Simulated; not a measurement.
# GaP: Zn on a Ga site, part 2 of 3

Aim: put Zn on a Ga site into a supercell of GaP, relax it, and see where its spin, its levels and any extra charge sit.

DFT PBE, scalar-relativistic, plane waves, PAW. The steps go on from the part before.

## Step 4: The neutral defect

Input file input.yaml:

```yaml
crystal:
  lattice:
    - [0.0, 8.17575, 8.17575]
    - [8.17575, 0.0, 8.17575]
    - [8.17575, 8.17575, 0.0]
  atoms:
    - { symbol: Zn, position: [0.0001640482, -0.0001043653, -0.0001853071], spin: 0.2 }
    - { symbol: Ga, position: [0.0013564586, 0.0010975937, 0.3306120558] }
    - { symbol: Ga, position: [0.0013406603, 0.0011754629, 0.6665395895] }
    - { symbol: Ga, position: [0.0014031303, 0.3307138931, 0.0010123233] }
    - { symbol: Ga, position: [0.0004885833, 0.3331347521, 0.333029786] }
    - { symbol: Ga, position: [0.001230904, 0.3308363133, 0.6667082768] }
    - { symbol: Ga, position: [0.0012838545, 0.6666333795, 0.0009147965] }
    - { symbol: Ga, position: [0.0012366208, 0.6666566603, 0.3306498299] }
    - { symbol: Ga, position: [0.0004291228, 0.6665536355, 0.6662306229] }
    - { symbol: Ga, position: [0.331091256, 0.0010276755, 0.0009207909] }
    - { symbol: Ga, position: [0.3332903289, 0.0005285228, 0.3328622313] }
    - { symbol: Ga, position: [0.330989595, 0.0011747597, 0.6665255473] }
    - { symbol: Ga, position: [0.3333758461, 0.3330556501, 0.0001660803] }
    - { symbol: Ga, position: [0.3332587843, 0.3331099015, 0.3329787731] }
    - { symbol: Ga, position: [0.3331619674, 0.3329386479, 0.6667228935] }
    - { symbol: Ga, position: [0.3309117347, 0.6666002601, 0.0009342403] }
    - { symbol: Ga, position: [0.3331403667, 0.6670165456, 0.332602529] }
    - { symbol: Ga, position: [0.3330676067, 0.6670080973, 0.6666549483] }
    - { symbol: Ga, position: [0.6669321088, 0.0011502512, 0.0009776347] }
    - { symbol: Ga, position: [0.6668528148, 0.0012096866, 0.3306276316] }
    - { symbol: Ga, position: [0.6667397896, 0.0004519553, 0.6661953654] }
    - { symbol: Ga, position: [0.6669037635, 0.3307838731, 0.0009928476] }
    - { symbol: Ga, position: [0.6670778755, 0.3330353804, 0.3327303172] }
    - { symbol: Ga, position: [0.6671075883, 0.3329879279, 0.6667570401] }
    - { symbol: Ga, position: [0.6667283769, 0.6664844172, -8.42344e-05] }
    - { symbol: Ga, position: [0.6670651057, 0.6670680664, 0.3326006765] }
    - { symbol: Ga, position: [0.6665677671, 0.666607284, 0.6661943348] }
    - { symbol: P, position: [0.083498042, 0.0829898075, 0.0829699343], spin: 0.2 }
    - { symbol: P, position: [0.0833454763, 0.0830628294, 0.4166207402] }
    - { symbol: P, position: [0.0833839276, 0.0830986779, 0.7502207214], spin: 0.2 }
    - { symbol: P, position: [0.0834107042, 0.4165667814, 0.0830947799] }
    - { symbol: P, position: [0.083353805, 0.4165846312, 0.4166804594] }
    - { symbol: P, position: [0.083232482, 0.4161447911, 0.7501752569] }
    - { symbol: P, position: [0.0833269044, 0.7501755582, 0.0829808626], spin: 0.2 }
    - { symbol: P, position: [0.0832180358, 0.7501913528, 0.4159819331] }
    - { symbol: P, position: [0.0831679649, 0.7502064177, 0.7501439349] }
    - { symbol: P, position: [0.4170067195, 0.0830279941, 0.0829801505] }
    - { symbol: P, position: [0.4169513298, 0.0830270395, 0.4166243727] }
    - { symbol: P, position: [0.4165243931, 0.0828339219, 0.7501361407] }
    - { symbol: P, position: [0.4169503401, 0.4165762672, 0.083069048] }
    - { symbol: P, position: [0.4167645826, 0.4165427592, 0.4164463692] }
    - { symbol: P, position: [0.4167906699, 0.41651354, 0.7498563492] }
    - { symbol: P, position: [0.4164607156, 0.7501492854, 0.0827440051] }
    - { symbol: P, position: [0.4167752488, 0.7499559595, 0.4163846652] }
    - { symbol: P, position: [0.4163500415, 0.7502224538, 0.7501412804] }
    - { symbol: P, position: [0.7505918819, 0.0830848316, 0.0829849892], spin: 0.2 }
    - { symbol: P, position: [0.7505659592, 0.0829269409, 0.4159786358] }
    - { symbol: P, position: [0.7505502381, 0.0828537653, 0.7501820324] }
    - { symbol: P, position: [0.7505774341, 0.4160775083, 0.0828435787] }
    - { symbol: P, position: [0.7501407575, 0.4165845003, 0.416467473] }
    - { symbol: P, position: [0.7504516537, 0.4161702231, 0.7501607314] }
    - { symbol: P, position: [0.7505161851, 0.750209005, 0.0827379606] }
    - { symbol: P, position: [0.7504970659, 0.7502706448, 0.4159644115] }
    - { symbol: P, position: [0.7501664332, 0.7498762655, 0.7496792604] }
magnetization:
  spin_polarized: true
basis:
  ecutwfc: 420
  fft_grid_basis: typed
kpoints:
  mp_grid: { grid: [1, 1, 1] }
hamiltonian:
  xc: pbe
  pseudopotentials: { kind: paw }
scf:
  occupations: { method: gaussian, width: 0.05 }
output:
  forces: true
  stress: false
  eigenvalues: true
  bader: true
  write_density: true
  volumetric_format: npy
  populations: true
```

Started as:

```sh
dft run input.yaml --threads 8 --pin off --max-ram 16384MiB --backend cpu --events-out ev --progress --plain --runs-dir out
```

Standard output:

```text
Warning: RAYON_NUM_THREADS=8 ignored (pool sized by the plan → 8); use --threads N
Engine: dft, x86_64-unknown-linux-gnu
Pseudopotentials: kind: paw
Pseudopotential: Zn, paw, valence charge 12, recommended cutoff 420 eV (normal), Zn.paw
Pseudopotential: Ga, paw, valence charge 13, recommended cutoff 420 eV (normal), Ga.paw
Pseudopotential: P, paw, valence charge 5, recommended cutoff 420 eV (normal), P.paw
Functional definition: PBE
  parameter kappa = 0.804
  parameter beta = 0.06672455060314922
  exchange = pbe_x(kappa = kappa, mu = beta*pi^2/3)
  correlation = pbe_c(beta = beta)
Crystal: 54 atoms, lattice volume = 1092.981 Å³
Basis set: ecut = 420 eV, 21331 PW (Γ), exchange–correlation on 160×160×160 points (8 copies of the dense FFT grid, shifted against one another)
Bands: 297, of which v1, the nominal top of the filled ones, is band 243 counted from 1 (242 counted from 0)
Symmetry: 1 space group operations
Space group: P1 (ITA 1), of the structure as read, at distance tolerance 1.0e-4 Å
Magnetic group: BNS 1.1 (UNI 1), of the structure as read, at distance tolerance 1.0e-4 Å
k-points: 1
Non-local potential: Zn, projectors of the file, l = 0: 2, l = 1: 2, l = 2: 3, l = 3: 1
Non-local potential: Ga, projectors of the file, l = 0: 2, l = 1: 2, l = 2: 3, l = 3: 1
Non-local potential: P, projectors of the file, l = 0: 2, l = 1: 2, l = 2: 2
PAW form: soft (Blöchl's): semilocal exchange-correlation on the pseudo side does not see the compensation charge
PAW one-centre angular grid: Zn, 590 points (default); XC on 64 Gauss nodes
PAW one-centre angular grid: Ga, 590 points (default); XC on 64 Gauss nodes
PAW one-centre angular grid: P, 110 points (default); XC on 64 Gauss nodes
Initial density: superposition of atomic densities (chi_scale 0.1, normalization cell)
Starting moments: Σ|m| = 1 μB on 5 of 54 sites
Initial wavefunctions: pseudopotential atomic-orbital guess
Functional: x = pbe(κ = 0.804, μ = 0.2195149727645171), c = pbe(β = 0.06672455060314922)
SCF iter   1: F=—  HF=-122098.557494 eV  |F-HF|=—  |Δ(HF+E_count)|=         —  Δρ=2.58e-2 (↑2.58e-2 ↓2.48e-2)  dr2=3.35e1  dr2_m=6.08e-2  M=0.827 μB ∫|m|=0.862 μB  β_m=0.30  ethr=3.10e-3  ⟨swp⟩=7.0  Hψ=2430  notcnv=0
preconditioner: auto → Resta (q_TF=auto, 2.383 Å⁻¹)  ε∞=4.6  [insulator: Δε(μ)=1.913 eV  Ē_g=12.955 eV  σ=0.050 eV  W_gap=0.67  n_scr=258 (ndim 8)  ℏωp=24.7 eV  f_vac=0.000  D(μ)=35.22/eV (n_scr^D=258)  ε∞_Penn≈4.6]
spin=Collinear: Resta preconditioning applied to the charge; magnetization (m = ρ↑ − ρ↓) channel mixes plain (no charge-response kernel on spin).
SCF iter   2: F=—  HF=-122092.948027 eV  |F-HF|=—  |Δ(HF+E_count)|=    5.61e0  Δρ=1.83e-2 (↑1.83e-2 ↓1.81e-2)  dr2=1.54e1  dr2_m=4.11e-2  M=0.716 μB ∫|m|=0.752 μB  β_m=0.30  ethr=3.10e-3  ⟨swp⟩=2.0  Hψ=864  notcnv=0  defer=78
SCF iter   3: F=—  HF=-122089.552913 eV  |F-HF|=—  |Δ(HF+E_count)|=    3.40e0  Δρ=5.90e-3 (↑5.90e-3 ↓5.79e-3)  dr2=1.25e0  dr2_m=2.22e-2  M=0.657 μB ∫|m|=0.697 μB  β_m=0.30  ethr=3.10e-3  ⟨swp⟩=3.0  Hψ=865  notcnv=0  defer=78
[... 5 lines left out ...]
spin-set hold released at iteration 7 (site moments contracting): the magnetisation degrees of freedom join the quasi-Newton model from the next iteration; the mixer history was flushed
[... 5 lines left out ...]
SCF iter  13: F=—  HF=-122089.687158 eV  |F-HF|=—  |Δ(HF+E_count)|=   2.05e-5  Δρ=1.70e-5 (↑1.67e-5 ↓1.70e-5)  dr2=5.57e-6  dr2_m=8.83e-7  M=0.038 μB ∫|m|=0.041 μB  β_m=0.83  ethr=1.47e-9  ⟨swp⟩=3.0  Hψ=902  notcnv=0  defer=78
SCF iter  14: F=—  HF=-122089.687161 eV  |F-HF|=—  |Δ(HF+E_count)|=   3.03e-6  Δρ=6.07e-6 (↑6.07e-6 ↓5.35e-6)  dr2=6.78e-7  dr2_m=2.10e-7  M=0.018 μB ∫|m|=0.020 μB  β_m=0.85  ethr=1.15e-9  ⟨swp⟩=2.5  Hψ=773  notcnv=0  defer=78
SCF iter  15: F=-122089.687163 eV  HF=-122089.687163 eV  |F-HF|=1.27e-7  |Δ(HF+E_count)|=   1.98e-6  Δρ=1.66e-6 (↑1.65e-6 ↓1.66e-6)  dr2=7.28e-8  dr2_m=1.54e-8  M=0.004 μB ∫|m|=0.005 μB  ethr=2.06e-11  ⟨swp⟩=13.0  Hψ=3279  notcnv=0
SCF 1 converged in 15 iterations: F = -122089.687163 eV  dr2 = 7.28e-8
SCF converged after 15 iterations
Magnetization: 0.0043 μB (242.5021 up, 242.4979 down)
Absolute magnetization: 0.0046 μB (∫|ρ↑−ρ↓|, with the PAW one-centre terms)
Spin contamination: 0.0000 ħ² per cell (⟨S²⟩ above its minimum at these occupations)
Per-site moments (μB) at R_I (Å): [(6.007798242349677e-5, 0.9718899143412784), (7.74448255479891e-6, 0.9643840222227742), (8.138507927456814e-6, 0.9644066476352374), (1.1329045204067702e-5, 0.9647037630167767), (1.563285109257634e-6, 0.9733042831733395), (1.1338650336310715e-5, 0.9647535548460853), (8.450287977066596e-6, 0.9644183060956734), (8.040704816895944e-6, 0.964486623491082), (6.588254192170988e-6, 0.9745279868879263), (7.333182658730432e-6, 0.9641932180198519), (1.5359986770773097e-6, 0.9731023271040273), (7.306447887797395e-6, 0.9642438366120303), (1.562431382166988e-6, 0.9734215982198843), (1.5638420052153621e-6, 0.9731889868018031), (2.870851128903296e-6, 0.9732815800083922), (7.573419543098443e-6, 0.9641604973013228), (2.232206614252754e-6, 0.973005277243925), (2.3146030908289e-6, 0.973165486042825), (8.129825940210898e-6, 0.9642277328581252), (7.723614148720312e-6, 0.9643885380637339), (6.138411793290591e-6, 0.974339457456383), (1.1272333748441325e-5, 0.9646066718954268), (2.9495322380858774e-6, 0.9731155565251145), (3.032041111265681e-6, 0.9732837491050214), (6.523656581170077e-6, 0.9744770000286886), (2.389157089915092e-6, 0.9730216578617797), (6.50260821122551e-6, 0.9744091110149493), (0.00014936269826044664, 0.9641932180198519), (0.00010069465715156387, 0.9733048726041945), (0.00014395902855714226, 0.9642438366120303), (0.00011862386647293043, 0.9733042831733395), (0.0001166403728344375, 0.9731889868018031), (7.483203088483351e-5, 0.9732815800083922), (0.0001908829060554135, 0.9641604973013228), (7.581696001600015e-5, 0.9732536830060617), (7.57278491834266e-5, 0.973165486042825), (9.86141511175114e-5, 0.9731023271040273), (9.653624328453779e-5, 0.9732333838808862), (6.787490538675338e-5, 0.9739638368005592), (0.00011402540749991571, 0.973207252138557), (5.932568031741346e-5, 0.9746339443007622), (5.919951092420285e-5, 0.9747621569930592), (7.493365321111372e-5, 0.973005277243925), (6.060167819487695e-5, 0.9746105368888586), (7.423997103300809e-5, 0.97349050206987), (0.00013792235892562925, 0.9642277328581252), (6.775138111381279e-5, 0.973978444895816), (6.77035256083783e-5, 0.9740785583712482), (7.3848360810952e-5, 0.9731155565251145), (5.90320737085621e-5, 0.9746850173155557), (7.312763768745692e-5, 0.9732837491050214), (7.470215905106463e-5, 0.9730216578617797), (7.40660138829312e-5, 0.9735494284058394), (5.922534789296674e-5, 0.9744770000286886)]
Free energy (F): -122089.687163 eV
Harris-Foulkes:  -122089.687163 eV  (|F-HF|=1.27e-7)
Internal energy: -122089.634218 eV  (E = F + TS)
E sigma→0 (E₀):  -122089.660691 eV
Entropy (-TS):   -0.052946 eV (-0.980 meV/atom)
Fermi energy:    7.278183 eV
--- Per-component energies (eV) ---
  E_band       = -1480.006543
  E_kinetic    = 5079.744688
  E_local      = -59290.788306  (includes V_loc(G=0)·N_el)
  E_nonlocal   = 12590.189162
  E_hartree    = 27342.411393
  E_xc         = -3601.355922
  E_vxc        = -3211.294091  (∫ρ·V_xc dr)
  E_paw        = -68935.006918  (= ΣΔE_a)
  E_vpaw       = -11332.694850  (= ΣTr[D̂ρ^β])
  E_aug_tail   = -0.003075  (compensation charges beyond the density's cutoff)
  E_ewald      = -35274.825240
  E_smearing   = -0.052946  (= −TS)
  E_closure    = -0.000000  (closes the sum)
  Σ components = -122089.687163   (vs F -122089.687163, Δ=0.00e0)
--- Forces (eV/Å), atoms counted from 1 ---
  atom   1  Zn     0.00061855    -0.00418693     0.00152095
  atom   2  Ga    -0.00321465    -0.00065567     0.00465086
  atom   3  Ga    -0.00116966     0.00487305     0.00024363
  atom   4  Ga    -0.00230414     0.00045134    -0.00143729
  atom   5  Ga    -0.00388832     0.00599784    -0.00114289
  atom   6  Ga    -0.01091746    -0.00163276     0.00025714
  atom   7  Ga     0.00154529     0.00667717     0.00127347
  atom   8  Ga    -0.00685565     0.00218360     0.00489427
  atom   9  Ga    -0.00629179     0.01083220     0.00233519
  atom  10  Ga     0.00502245     0.00009752    -0.00071924
  atom  11  Ga    -0.00369812     0.00650747    -0.00990206
  atom  12  Ga    -0.00080866    -0.00130955    -0.00623408
  atom  13  Ga     0.00495194     0.00510587    -0.00382831
  atom  14  Ga    -0.00246259     0.00598758    -0.00305496
  atom  15  Ga    -0.00147840     0.00635411    -0.00537397
  atom  16  Ga     0.00385682     0.00384318     0.00228642
  atom  17  Ga     0.00012328     0.00983757    -0.00663457
  atom  18  Ga    -0.00196291     0.00999847    -0.00419422
  atom  19  Ga    -0.00033453     0.00114476    -0.00277952
  atom  20  Ga    -0.00759822    -0.00358507    -0.00021834
  atom  21  Ga    -0.00625603     0.00439022    -0.00891482
  atom  22  Ga    -0.00171396    -0.00094821    -0.00251221
  atom  23  Ga    -0.00261140     0.00787511    -0.00532522
  atom  24  Ga    -0.00432239     0.00614375    -0.00677946
  atom  25  Ga     0.00694185     0.01130615    -0.00763947
  atom  26  Ga    -0.00031930     0.01134573    -0.00585355
  atom  27  Ga    -0.00649811     0.00585726    -0.00679778
  atom  28  P      0.01159622     0.01064308     0.00709249
  atom  29  P      0.00177759    -0.00378124     0.00402549
  atom  30  P     -0.00983825    -0.00890046     0.00770395
  atom  31  P      0.00006356    -0.00313723     0.00273010
  atom  32  P      0.00549312    -0.00338399    -0.00150792
  atom  33  P      0.00556550    -0.00313995     0.00136232
  atom  34  P     -0.00829163     0.01207675    -0.01269707
  atom  35  P      0.00348118    -0.00239082    -0.00095664
  atom  36  P     -0.00020695    -0.00867949     0.00165471
  atom  37  P     -0.00017729    -0.00361768     0.00314238
  atom  38  P      0.00459158    -0.00511902     0.00667686
  atom  39  P      0.00399807    -0.00641015     0.00706480
  atom  40  P     -0.00320071    -0.00390710     0.00099484
  atom  41  P     -0.00044880    -0.00548601     0.00497096
  atom  42  P      0.00091425    -0.00669535     0.00653263
  atom  43  P     -0.00574995    -0.00383771     0.00233970
  atom  44  P      0.00295896    -0.00990435     0.00629116
  atom  45  P     -0.00093049    -0.00413160     0.00300547
  atom  46  P      0.01013704    -0.00523131    -0.01100852
  atom  47  P      0.00831566    -0.00268553     0.00403274
  atom  48  P      0.00617843    -0.00695810     0.00864816
  atom  49  P      0.00109903    -0.00708295     0.00656422
  atom  50  P      0.00103921    -0.00653419     0.00384855
  atom  51  P      0.00655916    -0.00292386     0.00441421
  atom  52  P     -0.00173187    -0.00810252     0.00049939
  atom  53  P      0.00367939    -0.00482991    -0.00280022
  atom  54  P      0.00477529    -0.01034392     0.00725605
  max |Σ_I F_I| component: 2.85e-6 eV/Å
--- Band table (eV) ---
[... 2 lines left out ...]
--- Löwdin populations: 54 sites ---
  site symbol       q [e]    m [muB]
     0     Zn     10.6909     0.0000
     1     Ga     12.9094    -0.0000
     2     Ga     12.9094    -0.0000
     3     Ga     12.9094    -0.0000
     4     Ga     12.9022    -0.0000
     5     Ga     12.9094    -0.0000
     6     Ga     12.9095    -0.0000
     7     Ga     12.9095    -0.0000
     8     Ga     12.9035    -0.0000
     9     Ga     12.9094    -0.0000
    10     Ga     12.9022    -0.0000
    11     Ga     12.9094    -0.0000
    12     Ga     12.9022    -0.0000
    13     Ga     12.9022    -0.0000
    14     Ga     12.9050    -0.0000
    15     Ga     12.9094    -0.0000
    16     Ga     12.9050    -0.0000
    17     Ga     12.9050    -0.0000
    18     Ga     12.9094    -0.0000
    19     Ga     12.9094    -0.0000
    20     Ga     12.9035    -0.0000
    21     Ga     12.9094    -0.0000
    22     Ga     12.9050    -0.0000
    23     Ga     12.9050    -0.0000
    24     Ga     12.9035    -0.0000
    25     Ga     12.9050    -0.0000
    26     Ga     12.9035    -0.0000
    27      P      5.3241     0.0003
    28      P      5.0405     0.0002
    29      P      5.3244     0.0003
    30      P      5.0402     0.0002
    31      P      5.0403     0.0002
    32      P      5.0417     0.0001
    33      P      5.3225     0.0004
    34      P      5.0416     0.0001
    35      P      5.0417     0.0001
    36      P      5.0404     0.0002
    37      P      5.0405     0.0002
    38      P      5.0417     0.0001
    39      P      5.0403     0.0002
    40      P      5.0424     0.0001
    41      P      5.0423     0.0001
    42      P      5.0417     0.0001
    43      P      5.0424     0.0001
    44      P      5.0417     0.0001
    45      P      5.3246     0.0002
    46      P      5.0417     0.0001
    47      P      5.0417     0.0001
    48      P      5.0417     0.0001
    49      P      5.0424     0.0001
    50      P      5.0417     0.0001
    51      P      5.0416     0.0001
    52      P      5.0416     0.0001
    53      P      5.0422     0.0001
  spilling = 0.003079 (of n_electrons = 485.000000)
--- Bader charges: 54 sites ---
  site symbol  charge [e]  shift [e]    m [muB]
     0     Zn      0.6523     0.0011     0.0001
     1     Ga      0.9085     0.0020     0.0000
     2     Ga      0.9085     0.0020     0.0000
     3     Ga      0.9084     0.0020     0.0000
     4     Ga      0.9118     0.0020     0.0000
     5     Ga      0.9084     0.0020     0.0000
     6     Ga      0.9084     0.0020     0.0000
     7     Ga      0.9084     0.0020     0.0000
     8     Ga      0.9135     0.0020     0.0000
     9     Ga      0.9086     0.0020     0.0000
    10     Ga      0.9118     0.0021     0.0000
    11     Ga      0.9086     0.0020     0.0000
    12     Ga      0.9118     0.0020     0.0000
    13     Ga      0.9118     0.0020     0.0000
    14     Ga      0.9118     0.0020     0.0000
    15     Ga      0.9084     0.0020     0.0000
    16     Ga      0.9119     0.0020     0.0000
    17     Ga      0.9118     0.0020     0.0000
    18     Ga      0.9086     0.0020     0.0000
    19     Ga      0.9085     0.0020     0.0000
    20     Ga      0.9135     0.0020     0.0000
    21     Ga      0.9085     0.0020     0.0000
    22     Ga      0.9118     0.0020     0.0000
    23     Ga      0.9118     0.0020     0.0000
    24     Ga      0.9135     0.0020     0.0000
    25     Ga      0.9119     0.0020     0.0000
    26     Ga      0.9135     0.0020     0.0000
    27      P     -0.8789     0.0017     0.0003
    28      P     -0.8994     0.0021     0.0002
    29      P     -0.8790     0.0017     0.0003
    30      P     -0.8991     0.0021     0.0002
    31      P     -0.8992     0.0021     0.0002
    32      P     -0.9062     0.0020     0.0002
    33      P     -0.8782     0.0017     0.0004
    34      P     -0.9061     0.0020     0.0002
    35      P     -0.9061     0.0020     0.0002
    36      P     -0.8994     0.0021     0.0002
    37      P     -0.8995     0.0021     0.0002
    38      P     -0.9063     0.0020     0.0001
    39      P     -0.8992     0.0021     0.0002
    40      P     -0.9083     0.0020     0.0001
    41      P     -0.9082     0.0020     0.0001
    42      P     -0.9062     0.0020     0.0002
    43      P     -0.9083     0.0020     0.0001
    44      P     -0.9062     0.0020     0.0002
    45      P     -0.8791     0.0017     0.0003
    46      P     -0.9063     0.0020     0.0001
    47      P     -0.9063     0.0020     0.0001
    48      P     -0.9062     0.0020     0.0002
    49      P     -0.9083     0.0020     0.0001
    50      P     -0.9062     0.0020     0.0001
    51      P     -0.9062     0.0020     0.0002
    52      P     -0.9062     0.0020     0.0002
    53      P     -0.9079     0.0020     0.0001
  estimated error of the sums over rays = 5.1e-4 e
```

Run time: 62 s. Hardware: 8 threads of AMD EPYC 9R45 (Zen 5), shared host; peak memory 2.3 GiB.

Density of the defect cell less that of the perfect one in a lattice plane of the grid's cell (edges 11.56 and 11.56 Å, at 0.000 of the third edge), which holds Zn and Ga.

Values in e/Å³, 12 rows by 12 columns:
```
 0.00  0.01  0.00  0.00 -0.01 -0.03  0.00  0.00 -0.03 -0.01  0.00  0.00
 0.00  0.00  0.00  0.00  0.00  0.00  0.00  0.00  0.00  0.00  0.00  0.00
 0.02  0.00 -0.01  0.02 -0.01  0.00  0.00 -0.01 -0.01  0.00  0.00 -0.01
-0.29  0.04  0.01  0.04 -0.28 -0.03  0.00  0.00 -0.02  0.00  0.00 -0.04
-0.02  0.01  0.00  0.00  0.01 -0.02  0.00  0.00  0.00  0.00  0.00  0.00
 0.00  0.00  0.00  0.00  0.00  0.00  0.00  0.00  0.00  0.00  0.00  0.00
-0.03  0.00  0.00  0.00  0.00  0.00  0.00 -0.02 -0.04  0.00  0.00 -0.03
-0.34  0.01  0.00  0.00 -0.02  0.00  0.00  0.01 -0.34 -0.01  0.00 -0.01
 0.03  0.04  0.00  0.00  0.00  0.00  0.00  0.00  0.05  0.03  0.00  0.00
 0.00 -0.01  0.01  0.00  0.00  0.00  0.00  0.00  0.01 -0.01  0.00  0.00
 0.00  0.00  0.00  0.03  0.01  0.00  0.00  0.01  0.04  0.00  0.00  0.00
-6.26  0.00  0.00  0.03 -0.23 -0.02  0.00 -0.03 -0.26  0.03  0.00  0.00
```
Columns run along the first of these edges and rows up along the second, over one cell in 12 and 12 even steps from the bottom left corner. Atoms in the plane (fractional): Zn at (0.00, 1.00), Ga at (0.00, 0.33), Ga at (0.00, 0.67), Ga at (0.33, 0.00), Ga at (0.33, 0.33), Ga at (0.33, 0.67), Ga at (0.67, 0.00), Ga at (0.67, 0.33), Ga at (0.67, 0.67).

(Part 2 of 3 ends here.)
